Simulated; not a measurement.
# FH₄O₄Ta: one molecule under many settings, part 2 of 2

Gaussian basis; the settings change from run to run.

## 7. B97M-V/def2-SVP

This run has high accuracy, the search for lower states set to light.

File in.yaml:

```yaml
crystal:
  periodic: [false, false, false]
  atoms:
    - {symbol: O, position_ang: [-1.476331, -0.563127, -1.195864]}
    - {symbol: Ta, position_ang: [-0.185573, 0.244741, -0.055310]}
    - {symbol: O, position_ang: [1.016666, -1.236081, -0.149401]}
    - {symbol: O, position_ang: [-0.162663, -0.078551, 1.847630]}
    - {symbol: O, position_ang: [1.029817, 1.451544, -0.883704]}
    - {symbol: F, position_ang: [-1.377916, 1.662640, 0.365539]}
    - {symbol: H, position_ang: [-1.397355, -1.427975, -1.600283]}
    - {symbol: H, position_ang: [1.424251, -1.838324, 0.470483]}
    - {symbol: H, position_ang: [-0.698208, 0.503346, 2.393260]}
    - {symbol: H, position_ang: [1.910410, 1.230387, -1.189350]}
basis:
  gaussian: {orbitals: def2-SVP}
hamiltonian: {xc: {name: B97M-V}}
accuracy: high
scf: {lower_state_search: light}
output: {forces: true}
```

Run with:

```sh
$ dft run in.yaml --threads 2 --pin off --events-out ev --progress --plain --max-ram 32768MiB --backend cpu
```

Log, cut to the lines that bear on the results:

```text
Functional definition: B97M-V
  name "B97M-V"
  cite "Mardirossian & Head-Gordon, J. Chem. Phys. 142, 074111 (2015) doi:10.1063/1.4907719"
  cite "Becke, J. Chem. Phys. 107, 8554 (1997) doi:10.1063/1.475007"
  cite "Vydrov & Van Voorhis, J. Chem. Phys. 133, 244103 (2010) doi:10.1063/1.3521275"
  # Of w^i u^j: cxij and so on, Table III.
[...]
  gx(w, u) = cx00 + cx01*u + cx02*u^2 + (cx10 + cx11*u)*w
  gss(w, u) = css00 + css02*u^2 + css10*w + (css32*w^3 + css42*w^4)*u^2
  gos(w, u) = cos00 + cos01*u + cos03*u^3 + cos10*w + cos32*w^3*u^2
[...]
      + integral(e_c_pw_mod_opposite_spin*gos(b97_w_opposite, b97_u_opposite)) + vv10(b, c)
2769 factors; integrals over basis functions are off by at most 2.7e-8 eV
[...]
mean field -12517.15562040 eV, -459.9969846169 hartree, gradient 1.4e-8 eV, S^2 0.000000; 0 other end points of the search recorded, 0 dependent functions left out
[...]
Atom 0 at    -1.476331    -0.563127    -1.195864 Å, force    -0.184385    -0.113933    -0.145847 eV/Å
Atom 1 at    -0.185573     0.244741    -0.055310 Å, force    -0.104986     0.146678    -0.113322 eV/Å
Atom 2 at     1.016666    -1.236081    -0.149401 Å, force     0.149059    -0.189925     0.030241 eV/Å
Atom 3 at    -0.162663    -0.078551     1.847630 Å, force     0.034001    -0.078541     0.236379 eV/Å
Atom 4 at     1.029817     1.451544    -0.883704 Å, force     0.169118     0.170589    -0.101620 eV/Å
Atom 5 at    -1.377916     1.662640     0.365539 Å, force    -0.157946     0.177835     0.126592 eV/Å
Atom 6 at    -1.397355    -1.427975    -1.600283 Å, force    -0.038690    -0.080819    -0.077363 eV/Å
Atom 7 at     1.424251    -1.838324     0.470483 Å, force     0.085065    -0.110277     0.027615 eV/Å
Atom 8 at    -0.698208     0.503346     2.393260 Å, force    -0.049245     0.049134     0.077783 eV/Å
Atom 9 at     1.910410     1.230387    -1.189350 Å, force     0.098008     0.029259    -0.060458 eV/Å
Dipole moment:     0.453683    -0.562394    -0.016795 e Å
```

Run time: 45 s. Hardware: 2 threads of AMD EPYC 7R13, shared host; peak memory 0.88 GiB.

Largest force 0.269 eV/Å, dipole 3.47 D.

## 8. SVWN5/def2-mTZVPP

Set apart from the defaults: atoms shaken by 0.15 Å, relativity set to none, the search for lower states set to full.

File in.yaml:

```yaml
crystal:
  periodic: [false, false, false]
  atoms:
    - {symbol: O, position_ang: [-1.287723, -0.881834, -1.498100]}
    - {symbol: Ta, position_ang: [0.040794, -0.060895, -0.045946]}
    - {symbol: O, position_ang: [0.955286, -1.236739, 0.000171]}
    - {symbol: O, position_ang: [-0.212064, 0.132063, 1.738396]}
    - {symbol: O, position_ang: [1.192003, 1.330455, -0.708207]}
    - {symbol: F, position_ang: [-1.546968, 1.492953, 0.330712]}
    - {symbol: H, position_ang: [-1.724790, -1.500449, -1.455558]}
    - {symbol: H, position_ang: [1.652694, -1.570952, 0.246545]}
    - {symbol: H, position_ang: [-0.693589, 0.462004, 2.169638]}
    - {symbol: H, position_ang: [2.101059, 1.076701, -1.256874]}
basis:
  gaussian: {orbitals: def2-mTZVPP}
hamiltonian: {xc: {name: SVWN5}, pseudopotentials: {relativity: none}}
scf: {lower_state_search: full}
output: {forces: true}
```

The command is unchanged.

Log, cut to the lines that bear on the results:

```text
Functional definition: SVWN5
  name "SVWN5"
  cite "Dirac, Proc. Camb. Phil. Soc. 26, 376 (1930) doi:10.1017/S0305004100016108"
  cite "Slater, Phys. Rev. 81, 385 (1951) doi:10.1103/PhysRev.81.385"
  cite "Vosko, Wilk & Nusair, Can. J. Phys. 58, 1200 (1980) doi:10.1139/p80-159"
[...]
1325 factors; their error is unknown
[...]
mean field -12443.54378483 eV, -457.2917995556 hartree, gradient 1.6e-5 eV, S^2 0.000000; 4 other end points of the search recorded, 0 dependent functions left out
[...]
reference -12443.54382237 eV, -457.2918009351 hartree; 29, 29 occupied and 147, 147 virtual orbitals, 1325 factors
Total energy: -12443.54382237 eV, -457.2918009351 hartree
Atom 0 at    -1.287723    -0.881834    -1.498100 Å, force    15.663967    20.118809     0.764508 eV/Å
Atom 1 at     0.040794    -0.060895    -0.045946 Å, force   -25.347727    27.112832    -5.846830 eV/Å
Atom 2 at     0.955286    -1.236739     0.000171 Å, force     8.428378   -18.507291    -2.442857 eV/Å
Atom 3 at    -0.212064     0.132063     1.738396 Å, force    21.360599   -15.329238   -15.136151 eV/Å
Atom 4 at     1.192003     1.330455    -0.708207 Å, force     3.423182    -1.437913    -1.982699 eV/Å
Atom 5 at    -1.546968     1.492953     0.330712 Å, force     1.326600    -1.337246    -0.783077 eV/Å
Atom 6 at    -1.724790    -1.500449    -1.455558 Å, force   -13.430536   -19.037015     1.357478 eV/Å
Atom 7 at     1.652694    -1.570952     0.246545 Å, force    12.360853    -7.030983     4.227105 eV/Å
Atom 8 at    -0.693589     0.462004     2.169638 Å, force   -20.591678    14.439073    17.910979 eV/Å
Atom 9 at     2.101059     1.076701    -1.256874 Å, force    -3.193638     1.008972     1.931545 eV/Å
Dipole moment:     1.369209    -1.198906     0.146700 e Å
```

It took 7.5 s on 2 threads of AMD EPYC 7R13, shared host.

Largest force 37.574 eV/Å, dipole 8.77 D.

## 9. r2SCANh/ANO-RCC-VTZP

Options: coordinates scaled by 1.12, the search for lower states set to full.

File in.yaml:

```yaml
crystal:
  periodic: [false, false, false]
  atoms:
    - {symbol: O, position_ang: [-1.653491, -0.630702, -1.339368]}
    - {symbol: Ta, position_ang: [-0.207841, 0.274110, -0.061947]}
    - {symbol: O, position_ang: [1.138666, -1.384411, -0.167329]}
    - {symbol: O, position_ang: [-0.182182, -0.087977, 2.069345]}
    - {symbol: O, position_ang: [1.153395, 1.625729, -0.989748]}
    - {symbol: F, position_ang: [-1.543266, 1.862157, 0.409403]}
    - {symbol: H, position_ang: [-1.565038, -1.599332, -1.792317]}
    - {symbol: H, position_ang: [1.595162, -2.058923, 0.526941]}
    - {symbol: H, position_ang: [-0.781993, 0.563748, 2.680451]}
    - {symbol: H, position_ang: [2.139660, 1.378034, -1.332072]}
basis:
  gaussian: {orbitals: ANO-RCC-VTZP}
hamiltonian: {xc: {name: r2SCANh}}
scf: {lower_state_search: full}
output: {forces: true}
```

Run with:

```sh
$ dft run in.yaml --threads 2 --pin off --events-out ev --progress --plain --max-ram 32768MiB --backend cuda --devices 0, --max-vram 18GiB
```

Log, cut to the lines that bear on the results:

```text
Functional definition: r2SCANh
  name "r2SCANh"
  cite "Bursch, Neugebauer, Ehlert & Grimme, J. Chem. Phys. 156, 134105 (2022) doi:10.1063/5.0086040"
  cite "Furness, Kaplan, Ning, Perdew & Sun, J. Phys. Chem. Lett. 11, 8208 (2020) doi:10.1021/acs.jpclett.0c02405"
  cite "Furness, Kaplan, Ning, Perdew & Sun, J. Phys. Chem. Lett. 11, 9248 (2020) doi:10.1021/acs.jpclett.0c03077"
  parent r2scan
[...]
2429 factors; their error is unknown
[...]
mean field -435669.94703058 eV, -16010.5752456775 hartree, gradient 8.1e-5 eV, S^2 0.000000; 2 other end points of the search recorded, 0 dependent functions left out
[...]
reference -435669.94706744 eV, -16010.5752470319 hartree; 59, 59 occupied and 251, 251 virtual orbitals, 2429 factors
Total energy: -435669.94706744 eV, -16010.5752470319 hartree
Relativity: scalar
Atom 0 at    -1.653491    -0.630702    -1.339368 Å, force     3.080203    -1.458342     0.948346 eV/Å
Atom 1 at    -0.207841     0.274110    -0.061947 Å, force     0.271610    -0.411958     0.465371 eV/Å
Atom 2 at     1.138666    -1.384411    -0.167329 Å, force    -1.019772     0.886965     2.480309 eV/Å
Atom 3 at    -0.182182    -0.087977     2.069345 Å, force    -2.073384     2.866393    -1.846378 eV/Å
Atom 4 at     1.153395     1.625729    -0.989748 Å, force     0.639383    -3.423854     0.640084 eV/Å
Atom 5 at    -1.543266     1.862157     0.409403 Å, force     2.794430    -3.319558    -1.004817 eV/Å
Atom 6 at    -1.565038    -1.599332    -1.792317 Å, force     0.040366     3.706505     1.947183 eV/Å
Atom 7 at     1.595162    -2.058923     0.526941 Å, force    -2.008193     2.870973    -2.428505 eV/Å
Atom 8 at    -0.781993     0.563748     2.680451 Å, force     2.158455    -2.273238    -2.664280 eV/Å
Atom 9 at     2.139660     1.378034    -1.332072 Å, force    -3.883099     0.556112     1.462687 eV/Å
Dipole moment:     0.498438    -0.614137    -0.042007 e Å
```

Wall time 19 s (1 × H100 (card shared with other runs) with 2 threads of AMD EPYC 7R13, shared host); peak host memory 1.5 GiB.

Largest force 4.454 eV/Å, dipole 3.80 D.

## 10. The runs in one table

| level | charge | multiplicity | geometry | functions | energy (eV) | time |
| --- | --- | --- | --- | --- | --- | --- |
| B2PLYP/def2-TZVPD | 0 | 1 | relaxed | 279 | -12525.150 | 6.5 s |
| wPBEh/def2-SVP | 1 | 2 | relaxed | 122 | -12499.188 | 23 s |
| SVWN5/x2c-TZVPPall | 0 | 1 | shaken | 308 | -435334.732 | 12 s |
| CAM-B3LYP/def2-TZVPP | 0 | 1 | relaxed | 267 | -12530.962 | 28 s |
| B3LYP5/x2c-TZVPPall | 0 | 1 | relaxed | 308 | -435631.980 | 6.5 s |
| B97M-V/def2-SVP | 0 | 1 | relaxed | 122 | -12517.156 | 45 s |
| SVWN5/def2-mTZVPP | 0 | 1 | shaken | 176 | -12443.544 | 7.5 s |
| r2SCANh/ANO-RCC-VTZP | 0 | 1 | scaled | 310 | -435669.947 | 19 s |

## 11. Summary of results

The summary covers parts 1 to 2.

| quantity | value |
| --- | --- |
| runs | 8 |
| quickest | B3LYP5/x2c-TZVPPall, 6.5 s |
| slowest | B97M-V/def2-SVP, 45 s |
| spread of total energies, same state and geometry | 423114.8 eV |
| dipole, same state and geometry | 3.31 to 3.47 D |

Run time spans a factor of 7, from B3LYP5/x2c-TZVPPall to B97M-V/def2-SVP. The jobs differ in tasks and options as well as level. The totals spread over 423115 eV; they can't be compared across methods or bases. Some of these runs are scalar-relativistic and others not, which shifts the totals of all-electron atoms past neon by eV; core potentials, where a basis has them, take the core out of the total altogether. At the PBE0-D4/def2-TZVP geometry and in the same state, runs without warnings or point charges leave forces up to 0.27 eV/Å (B97M-V/def2-SVP), against 37.6 eV/Å where the atoms were moved.
